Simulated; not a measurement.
# BGeO+ (quintet): correlated methods under varied settings

What do other methods and options give for BGeO+ (quintet) at this geometry, and how long do they take?

Method: the settings change from run to run; program: unnamed code, Gaussian basis.

18 further runs of the same task are left out: 4 that didn't finish, 14 set aside as unsound or not needed.

### 1 The system

The geometry is a PBE0/def2-TZVP stationary point (not a proven minimum) of the parent state, kept for this charge and spin. No spin-orbit coupling is included. The filled d shell of Ge may be among the frozen orbitals whatever the setting's name suggests; the logs give the count.

3 atoms, charge 1, spin multiplicity 5.

Atoms are counted from 1 here; the program's logs count them from 0.

Bond lengths: Ge1–B2 1.975 Å, B2–O3 1.208 Å. Angles: Ge1–B2–O3 180.0°.

### 2 NEVPT4(SD)(10,8)/STO-3G

Input file in.yaml:

```yaml
crystal:
  periodic: [false, false, false]
  atoms:
    - {symbol: Ge, position_ang: [0.000000, 0.000000, 1.719100]}
    - {symbol: B, position_ang: [0.000000, 0.000000, -0.255500]}
    - {symbol: O, position_ang: [0.000000, 0.000000, -1.463600]}
basis:
  gaussian: {orbitals: STO-3G}
total_charge: 1
magnetization: {spin_polarized: false, initial_magnetization: 4}
correlation: {method: fic_nevpt4_sd, electrons: valence, active_space: {window: {electrons: 10, orbitals: 8}}}
accuracy: high
```

Launch:

```bash
$ dft run in.yaml --threads 1 --pin off --events-out ev --progress --plain --max-ram 2393MiB
```

Output:

```text
Functional definition: HF
  name "HF"
  cite "Fock, Z. Phys. 61, 126 (1930) doi:10.1007/BF01340294"
  parent pbe
  exchange = exact_x
  correlation = 0
399 factors; integrals over basis functions are off by at most 3.6e-9 eV
mean field evaluation 1: about -58475.5335 eV, gradient 4.7e1 eV
mean field evaluation 2: about -58475.5830 eV, gradient 4.7e1 eV
mean field evaluation 4: about -58493.6635 eV, gradient 8.1e0 eV
mean field evaluation 8: about -58494.1944 eV, gradient 5.5e-1 eV
mean field evaluation 16: about -58494.1962 eV, gradient 9.8e-8 eV
mean field evaluation 32: about -58494.1884 eV, gradient 1.1e0 eV
mean field evaluation 64: about -58483.0709 eV, gradient 3.5e0 eV
mean field evaluation 96: about -58494.1077 eV, gradient 2.8e0 eV
mean field -58494.19616934 eV, -2149.6220604332 hartree, gradient 9.8e-8 eV, S^2 6.000000; 6 other end points of the search recorded, 0 dependent functions left out
reference -58494.19616934 eV, -2149.6220604332 hartree; 24, 20 occupied and 4, 8 virtual orbitals, 399 factors
state -58494.73811815 eV, -2149.6419766845 hartree
state -58494.73811815 eV, -2149.6419766845 hartree; corrected -58496.65097436 eV, -2149.7122728536 hartree
Total energy: -58496.65097436 eV, -2149.7122728536 hartree
```

It took 3.2 s on 1 thread of Arm Neoverse V1, shared host.

From the report: 102 determinants; active occupations 2.00, 1.99, 1.98, 1.01, 1.00, 1.00, 1.00, 0.04.

### 3 BCCD on UHF/cc-pVDZ

Input file in.yaml:

```yaml
crystal:
  periodic: [false, false, false]
  atoms:
    - {symbol: Ge, position_ang: [0.000000, 0.000000, 1.719100]}
    - {symbol: B, position_ang: [0.000000, 0.000000, -0.255500]}
    - {symbol: O, position_ang: [0.000000, 0.000000, -1.463600]}
basis:
  gaussian: {orbitals: cc-pVDZ}
total_charge: 1
magnetization: {spin_polarized: true, initial_magnetization: 4}
correlation: {method: bccd, electrons: valence}
accuracy: high
```

Same command.

Output:

```text
Functional definition: HF
  name "HF"
  cite "Fock, Z. Phys. 61, 126 (1930) doi:10.1007/BF01340294"
  parent pbe
  exchange = exact_x
  correlation = 0
1045 factors; integrals over basis functions are off by at most 4.4e-9 eV
mean field evaluation 1: about -59165.4133 eV, gradient 2.7e1 eV
mean field evaluation 2: about -59165.5383 eV, gradient 2.6e1 eV
mean field evaluation 4: about -59170.0847 eV, gradient 2.7e0 eV
mean field evaluation 8: about -59170.3213 eV, gradient 6.4e-1 eV
mean field evaluation 16: about -59170.3468 eV, gradient 3.8e-7 eV
mean field evaluation 32: about -59170.3467 eV, gradient 6.3e-2 eV
mean field evaluation 64: about -59170.2703 eV, gradient 1.6e0 eV
mean field evaluation 96: about -59166.2293 eV, gradient 1.7e0 eV
mean field evaluation 128: about -59166.9255 eV, gradient 1.5e-1 eV
mean field evaluation 160: about -59165.2234 eV, gradient 2.2e-2 eV
mean field evaluation 192: about -59166.6720 eV, gradient 6.5e0 eV
mean field evaluation 224: about -59165.0792 eV, gradient 7.7e-1 eV
mean field evaluation 256: about -59166.9260 eV, gradient 1.0e-1 eV
mean field evaluation 288: about -59166.2747 eV, gradient 1.3e-3 eV
mean field -59170.34679979 eV, -2174.4701377908 hartree, gradient 2.4e-8 eV, S^2 6.008270; 5 other end points of the search recorded, 0 dependent functions left out
determinant -59170.34679979 eV, -2174.4701377908 hartree, with singles and doubles -59177.68915550 eV, -2174.7399643861 hartree
determinant -59168.30462159 eV, -2174.3950891263 hartree, with singles and doubles -59175.90924251 eV, -2174.6745537904 hartree
determinant -59166.92638497 eV, -2174.3444398647 hartree, with singles and doubles -59173.96565468 eV, -2174.6031282550 hartree
11 core orbitals not correlated: weight in the atoms' cores, before any rotation towards them, 1.000 or more for the frozen orbitals, at most 0.000 for the correlated occupied ones
reference -59170.34679979 eV, -2174.4701377908 hartree; 13, 9 occupied and 31, 35 virtual orbitals, 1045 factors
second order -6.51870775 eV of doubles, -0.00000000 eV of singles
cycle   1  -7.32549600 eV  change    1.7e-2 eV  update   1.3e-2
cycle   2  -7.32107923 eV  change    4.4e-3 eV  update   4.9e-3
cycle   3  -7.31988442 eV  change    1.2e-3 eV  update   3.4e-3
cycle   4  -7.31854485 eV  change    1.3e-3 eV  update   1.8e-3
cycle   5  -7.31993757 eV  change   -1.4e-3 eV  update   7.2e-4
cycle   6  -7.32008343 eV  change   -1.5e-4 eV  update   2.5e-4
cycle   7  -7.32010410 eV  change   -2.1e-5 eV  update   8.7e-5
cycle   8  -7.32012542 eV  change   -2.1e-5 eV  update   3.5e-5
cycle   9  -7.32012706 eV  change   -1.6e-6 eV  update   1.6e-5
cycle  10  -7.32013046 eV  change   -3.4e-6 eV  update   8.5e-6
cycle  11  -7.32013403 eV  change   -3.6e-6 eV  update   3.9e-6
cycle  12  -7.32013338 eV  change    6.4e-7 eV  update   1.7e-6
cycle  13  -7.32013329 eV  change    9.2e-8 eV  update   7.4e-7
cycle  14  -7.32013340 eV  change   -1.1e-7 eV  update   3.1e-7
cycle  15  -7.32013330 eV  change    1.0e-7 eV  update   1.2e-7
cycle  16  -7.32013330 eV  change   -2.8e-9 eV  update   5.4e-8
cycle  17  -7.32013336 eV  change   -5.7e-8 eV  update   2.6e-8
cycle  18  -7.32013342 eV  change   -6.5e-8 eV  update   8.5e-8
cycle  19  -7.32013344 eV  change   -1.3e-8 eV  update   3.3e-8
cycle  20  -7.32013344 eV  change   -3.9e-9 eV  update   1.2e-8
cycle  21  -7.32013344 eV  change   -1.8e-9 eV  update   4.8e-9
cycle  22  -7.32013344 eV  change   4.6e-11 eV  update   1.8e-9
Total energy: -59177.66693323 eV, -2174.7391477330 hartree
```

Run time: 15 s. Hardware: 1 thread of Arm Neoverse V1, shared host; peak memory 0.27 GiB.

From the report: ⟨S²⟩ of the determinant 6.008 (pure quintet: 6.00); correlation -7.3201 eV; largest double amplitude 0.08.

### 4 HF/STO-3G

Input file in.yaml:

```yaml
crystal:
  periodic: [false, false, false]
  atoms:
    - {symbol: Ge, position_ang: [0.000000, 0.000000, 1.719100]}
    - {symbol: B, position_ang: [0.000000, 0.000000, -0.255500]}
    - {symbol: O, position_ang: [0.000000, 0.000000, -1.463600]}
basis:
  gaussian: {orbitals: STO-3G}
total_charge: 1
magnetization: {spin_polarized: false, initial_magnetization: 4}
hamiltonian: {xc: hf}
output: {orbitals: {seedname: orbitals}}
```

The command is unchanged.

Output:

```text
Functional definition: HF
  name "HF"
  cite "Fock, Z. Phys. 61, 126 (1930) doi:10.1007/BF01340294"
  parent pbe
  exchange = exact_x
  correlation = 0
311 factors; integrals over basis functions are off by at most 3.8e-5 eV
mean field evaluation 1: about -58475.5353 eV, gradient 4.7e1 eV
mean field evaluation 2: about -58475.5689 eV, gradient 4.7e1 eV
mean field evaluation 4: about -58493.6626 eV, gradient 8.1e0 eV
mean field evaluation 8: about -58494.1945 eV, gradient 5.5e-1 eV
mean field evaluation 16: about -58402.5953 eV, gradient 2.5e2 eV
mean field evaluation 32: about -58493.5318 eV, gradient 1.6e0 eV
mean field evaluation 64: about -58489.4779 eV, gradient 1.6e0 eV
mean field evaluation 96: about -58488.4810 eV, gradient 1.1e0 eV
mean field evaluation 128: about -58488.2301 eV, gradient 1.4e1 eV
mean field -58494.19603454 eV, -2149.6220554794 hartree, gradient 3.4e-5 eV, S^2 6.000000; 3 other end points of the search recorded, 0 dependent functions left out
reference -58494.19603454 eV, -2149.6220554794 hartree; 24, 20 occupied and 4, 8 virtual orbitals, 311 factors
Total energy: -58494.19603454 eV, -2149.6220554794 hartree
```

Run time: 0.75 s. Hardware: 1 thread of Arm Neoverse V1, shared host.

### 5 CCSD on UHF/cc-pVDZ

Input file in.yaml:

```yaml
crystal:
  periodic: [false, false, false]
  atoms:
    - {symbol: Ge, position_ang: [0.000000, 0.000000, 1.719100]}
    - {symbol: B, position_ang: [0.000000, 0.000000, -0.255500]}
    - {symbol: O, position_ang: [0.000000, 0.000000, -1.463600]}
basis:
  gaussian: {orbitals: cc-pVDZ}
total_charge: 1
magnetization: {spin_polarized: true, initial_magnetization: 4}
hamiltonian: {pseudopotentials: {relativity: scalar}}
correlation: {method: ccsd, electrons: valence}
scf: {lower_state_search: full}
output: {forces: true}
```

Same command.

Output:

```text
Functional definition: HF
  name "HF"
  cite "Fock, Z. Phys. 61, 126 (1930) doi:10.1007/BF01340294"
  parent pbe
  exchange = exact_x
  correlation = 0
589 factors; integrals over basis functions are off by at most 9.3e-4 eV
mean field evaluation 1: about -59632.7153 eV, gradient 2.6e1 eV
mean field evaluation 2: about -59632.8262 eV, gradient 2.6e1 eV
mean field evaluation 4: about -59637.3070 eV, gradient 2.6e0 eV
mean field evaluation 8: about -59637.5273 eV, gradient 6.3e-1 eV
mean field evaluation 16: about -59637.5532 eV, gradient 2.6e-6 eV
mean field evaluation 32: about -59637.5532 eV, gradient 4.5e-4 eV
mean field evaluation 64: about -59627.2037 eV, gradient 2.0e1 eV
mean field evaluation 96: about -59632.4794 eV, gradient 1.5e0 eV
mean field evaluation 128: about -59605.1581 eV, gradient 7.1e1 eV
mean field evaluation 160: about -59637.4160 eV, gradient 1.3e0 eV
mean field evaluation 192: about -59632.4059 eV, gradient 1.7e-4 eV
mean field evaluation 224: about -59633.2116 eV, gradient 8.3e0 eV
mean field evaluation 256: about -59635.4940 eV, gradient 7.8e-4 eV
mean field evaluation 288: about -59634.1301 eV, gradient 7.2e-1 eV
mean field evaluation 320: about -59632.4173 eV, gradient 6.9e-1 eV
mean field evaluation 352: about -59632.4495 eV, gradient 1.6e-1 eV
mean field evaluation 384: about -59637.4333 eV, gradient 1.3e0 eV
mean field evaluation 416: about -59634.0541 eV, gradient 2.7e0 eV
mean field evaluation 448: about -59634.1658 eV, gradient 5.2e-4 eV
mean field -59637.55324368 eV, -2191.6396579198 hartree, gradient 2.6e-6 eV, S^2 6.008632; 12 other end points of the search recorded, 0 dependent functions left out
determinant -59637.55324368 eV, -2191.6396579198 hartree, with singles and doubles -59644.91220101 eV, -2191.9100946136 hartree
determinant -59635.49395396 eV, -2191.5639804182 hartree, with singles and doubles -59643.10956599 eV, -2191.8438489986 hartree
determinant -59634.16583574 eV, -2191.5151729742 hartree, with singles and doubles -59641.20585959 eV, -2191.7738890788 hartree
11 core orbitals not correlated: weight in the atoms' cores, before any rotation towards them, 1.000 or more for the frozen orbitals, at most 0.000 for the correlated occupied ones
reference -59637.55324368 eV, -2191.6396579198 hartree; 13, 9 occupied and 31, 35 virtual orbitals, 589 factors
second order -6.53607147 eV of doubles, -0.00000000 eV of singles
cycle   1  -7.36000359 eV  change   -1.0e-3 eV  update   1.6e-3
cycle   2  -7.35998221 eV  change    2.1e-5 eV  update   9.5e-4
cycle   3  -7.36001474 eV  change   -3.3e-5 eV  update   6.0e-4
cycle   4  -7.36008518 eV  change   -7.0e-5 eV  update   2.1e-4
cycle   5  -7.36044611 eV  change   -3.6e-4 eV  update   8.1e-5
cycle   6  -7.36059213 eV  change   -1.5e-4 eV  update   2.5e-5
cycle   7  -7.36059623 eV  change   -4.1e-6 eV  update   9.6e-6
cycle   8  -7.36059192 eV  change    4.3e-6 eV  update   4.5e-6
cycle   9  -7.36059220 eV  change   -2.8e-7 eV  update   1.7e-6
cycle  10  -7.36059242 eV  change   -2.2e-7 eV  update   8.4e-7
the calculation of the forces begins
Total energy: -59644.91383610 eV, -2191.9101547021 hartree
Relativity: scalar
Atom 0 at     0.000000     0.000000     1.719100 Å, force     0.000000     0.000000    -0.690747 eV/Å
Atom 1 at     0.000000     0.000000    -0.255500 Å, force    -0.000000     0.000000    10.484461 eV/Å
Atom 2 at     0.000000     0.000000    -1.463600 Å, force     0.000000    -0.000000    -9.793715 eV/Å
Dipole moment:     0.000000     0.000000    -0.193349 e Å
```

It took 18 s on 1 thread of Arm Neoverse V1, shared host.

From the report: ⟨S²⟩ of the determinant 6.009 (pure quintet: 6.00); correlation -7.3606 eV; T1 0.023; largest double amplitude 0.08.

### 6 NEVPT4(SD)(6,7)/STO-3G

Input file in.yaml:

```yaml
crystal:
  periodic: [false, false, false]
  atoms:
    - {symbol: Ge, position_ang: [0.000000, 0.000000, 1.719100]}
    - {symbol: B, position_ang: [0.000000, 0.000000, -0.255500]}
    - {symbol: O, position_ang: [0.000000, 0.000000, -1.463600]}
basis:
  gaussian: {orbitals: STO-3G}
total_charge: 1
magnetization: {spin_polarized: false, initial_magnetization: 4}
correlation: {method: fic_nevpt4_sd, electrons: all, active_space: {window: {electrons: 6, orbitals: 7}, states: [{multiplicity: 5, weights: [0.5, 1]}, {multiplicity: 7, weights: [1]}], root: 0}}
```

Launched as before.

Output:

```text
Functional definition: HF
  name "HF"
  cite "Fock, Z. Phys. 61, 126 (1930) doi:10.1007/BF01340294"
  parent pbe
  exchange = exact_x
  correlation = 0
383 factors; integrals over basis functions are off by at most 5.0e-8 eV
mean field evaluation 1: about -58475.5389 eV, gradient 4.7e1 eV
mean field evaluation 2: about -58475.5794 eV, gradient 4.7e1 eV
mean field evaluation 4: about -58493.6636 eV, gradient 8.1e0 eV
mean field evaluation 8: about -58494.1946 eV, gradient 5.5e-1 eV
mean field evaluation 16: about -58494.1962 eV, gradient 8.3e-7 eV
mean field evaluation 32: about -58494.1962 eV, gradient 2.7e-2 eV
mean field evaluation 64: about -58485.2869 eV, gradient 6.4e0 eV
mean field evaluation 96: about -58494.1742 eV, gradient 5.3e-2 eV
mean field -58494.19616930 eV, -2149.6220604315 hartree, gradient 8.3e-7 eV, S^2 6.000000; 6 other end points of the search recorded, 0 dependent functions left out
reference -58494.19616930 eV, -2149.6220604315 hartree; 24, 20 occupied and 4, 8 virtual orbitals, 383 factors
state -58494.67383709 eV, -2149.6396143992 hartree
state -58491.54428028 eV, -2149.5246053077 hartree
state -58494.67383709 eV, -2149.6396143992 hartree; corrected -58496.57612192 eV, -2149.7095220772 hartree
state -58491.54428028 eV, -2149.5246053077 hartree; corrected -58494.73838682 eV, -2149.6419865579 hartree
state -58485.40847936 eV, -2149.2991187828 hartree
state -58485.40847936 eV, -2149.2991187828 hartree; corrected -58487.10171100 eV, -2149.3613438980 hartree
Total energy: -58496.57612192 eV, -2149.7095220772 hartree
```

It took 7.5 s on 1 thread of Arm Neoverse V1, shared host.

From the report: 72 determinants; active occupations (of the averaged states) 1.35, 1.20, 1.00, 1.00, 0.98, 0.48, 0.01.

### 7 BCCD(T)/6-31G

Input file in.yaml:

```yaml
crystal:
  periodic: [false, false, false]
  atoms:
    - {symbol: Ge, position_ang: [0.000000, 0.000000, 1.719100]}
    - {symbol: B, position_ang: [0.000000, 0.000000, -0.255500]}
    - {symbol: O, position_ang: [0.000000, 0.000000, -1.463600]}
basis:
  gaussian: {orbitals: 6-31G}
total_charge: 1
magnetization: {spin_polarized: true, initial_magnetization: 4}
hamiltonian: {xc: {name: PBE}}
correlation: {method: bccd_t, electrons: outside_noble_gas, diis_vectors: 1}
accuracy: high
```

Launched as before.

Output:

```text
Functional definition: PBE
  name "PBE"
  cite "Perdew, Burke & Ernzerhof, Phys. Rev. Lett. 77, 3865 (1996) doi:10.1103/PhysRevLett.77.3865"
  parent pbe
  parameter kappa = 0.804
  parameter beta = 0.06672455060314922
  exchange = pbe_x(kappa = kappa, mu = beta*pi^2/3)
  correlation = pbe_c(beta = beta)
787 factors; integrals over basis functions are off by at most 4.0e-9 eV
mean field evaluation 1: about -59163.1876 eV, gradient 8.1e1 eV
mean field evaluation 2: about -59163.1608 eV, gradient 8.1e1 eV
mean field evaluation 4: about -59173.4924 eV, gradient 5.8e1 eV
mean field evaluation 8: about -59203.5399 eV, gradient 1.4e1 eV
mean field evaluation 16: about -59204.4856 eV, gradient 1.8e-3 eV
mean field evaluation 32: about -59203.1250 eV, gradient 1.3e-1 eV
mean field evaluation 64: about -59204.4862 eV, gradient 2.3e-1 eV
mean field evaluation 96: about -59203.1211 eV, gradient 5.5e-3 eV
mean field evaluation 128: about -59204.4856 eV, gradient 6.0e-9 eV
mean field -59204.48560681 eV, -2175.7247158086 hartree, gradient 6.0e-9 eV, S^2 6.001607; 5 other end points of the search recorded, 0 dependent functions left out
16 core orbitals not correlated: weight in the atoms' cores, before any rotation towards them, 0.997 or more for the frozen orbitals, at most 0.000 for the correlated occupied ones
reference -59159.53543334 eV, -2174.0728274019 hartree; 8, 4 occupied and 23, 27 virtual orbitals, 787 factors
second order -4.41371633 eV of doubles, -0.48802261 eV of singles
cycle   1  -4.86872814 eV  change    1.3e-2 eV  update   9.6e-2
cycle   2  -5.06190566 eV  change   -1.9e-1 eV  update   3.9e-2
cycle   3  -5.09449637 eV  change   -3.3e-2 eV  update   2.1e-2
cycle   4  -5.13713177 eV  change   -4.3e-2 eV  update   1.4e-2
cycle   5  -5.13236863 eV  change    4.8e-3 eV  update   8.1e-3
cycle   6  -5.13718087 eV  change   -4.8e-3 eV  update   4.3e-3
cycle   7  -5.13398863 eV  change    3.2e-3 eV  update   3.0e-3
cycle   8  -5.13498864 eV  change   -1.0e-3 eV  update   2.1e-3
cycle   9  -5.13339941 eV  change    1.6e-3 eV  update   1.5e-3
cycle  10  -5.13452966 eV  change   -1.1e-3 eV  update   8.0e-4
cycle  11  -5.13403315 eV  change    5.0e-4 eV  update   5.2e-4
cycle  12  -5.13425328 eV  change   -2.2e-4 eV  update   3.7e-4
cycle  13  -5.13408266 eV  change    1.7e-4 eV  update   2.7e-4
cycle  14  -5.13427199 eV  change   -1.9e-4 eV  update   1.6e-4
cycle  15  -5.13417383 eV  change    9.8e-5 eV  update   9.8e-5
cycle  16  -5.13422075 eV  change   -4.7e-5 eV  update   6.8e-5
cycle  17  -5.13420114 eV  change    2.0e-5 eV  update   5.1e-5
cycle  18  -5.13423621 eV  change   -3.5e-5 eV  update   3.4e-5
cycle  19  -5.13421824 eV  change    1.8e-5 eV  update   2.1e-5
cycle  20  -5.13423056 eV  change   -1.2e-5 eV  update   1.4e-5
cycle  21  -5.13422771 eV  change    2.8e-6 eV  update   1.0e-5
cycle  22  -5.13423481 eV  change   -7.1e-6 eV  update   7.7e-6
cycle  23  -5.13423210 eV  change    2.7e-6 eV  update   4.9e-6
cycle  24  -5.13423539 eV  change   -3.3e-6 eV  update   3.1e-6
cycle  25  -5.13423468 eV  change    7.1e-7 eV  update   2.3e-6
cycle  26  -5.13423607 eV  change   -1.4e-6 eV  update   1.8e-6
cycle  27  -5.13423578 eV  change    2.9e-7 eV  update   1.2e-6
cycle  28  -5.13423677 eV  change   -1.0e-6 eV  update   7.7e-7
cycle  29  -5.13423652 eV  change    2.6e-7 eV  update   5.4e-7
cycle  30  -5.13423689 eV  change   -3.7e-7 eV  update   4.0e-7
cycle  31  -5.13423691 eV  change   -2.5e-8 eV  update   3.1e-7
cycle  32  -5.13423720 eV  change   -2.8e-7 eV  update   2.1e-7
cycle  33  -5.13423712 eV  change    7.5e-8 eV  update   1.3e-7
cycle  34  -5.13423724 eV  change   -1.1e-7 eV  update   9.7e-8
cycle  35  -5.13423719 eV  change    4.3e-8 eV  update   7.5e-8
cycle  36  -5.13423727 eV  change   -7.6e-8 eV  update   6.0e-8
cycle  37  -5.13423722 eV  change    4.8e-8 eV  update   4.2e-8
cycle  38  -5.13423718 eV  change    3.7e-8 eV  update   1.1e-7
cycle  39  -5.13423717 eV  change    1.6e-8 eV  update   6.0e-8
cycle  40  -5.13423719 eV  change   -2.4e-8 eV  update   3.7e-8
cycle  41  -5.13423718 eV  change    1.3e-8 eV  update   2.3e-8
cycle  42  -5.13423719 eV  change   -1.3e-8 eV  update   1.3e-8
cycle  43  -5.13423719 eV  change    5.4e-9 eV  update   9.4e-9
cycle  44  -5.13423719 eV  change   -4.9e-9 eV  update   6.8e-9
cycle  45  -5.13423719 eV  change    2.3e-9 eV  update   4.9e-9
cycle  46  -5.13423719 eV  change   -3.7e-9 eV  update   3.1e-9
cycle  47  -5.13423719 eV  change    1.4e-9 eV  update   2.1e-9
cycle  48  -5.13423719 eV  change   -1.2e-9 eV  update   1.5e-9
cycle  49  -5.13423719 eV  change   3.0e-10 eV  update   1.1e-9
cycle  50  -5.13423720 eV  change  -9.3e-10 eV  update  7.8e-10
cycle  51  -5.13423719 eV  change   3.2e-10 eV  update  5.1e-10
perturbative correction -0.15556214 eV, -0.0057168031 hartree
Total energy: -59164.82523267 eV, -2174.2672239417 hartree
```

It took 18 s on 1 thread of Arm Neoverse V1, shared host.

From the report: ⟨S²⟩ of the determinant 6.002 (pure quintet: 6.00); correlation -5.2898 eV; largest double amplitude 0.09.

(Continued in part 2 of 2.)
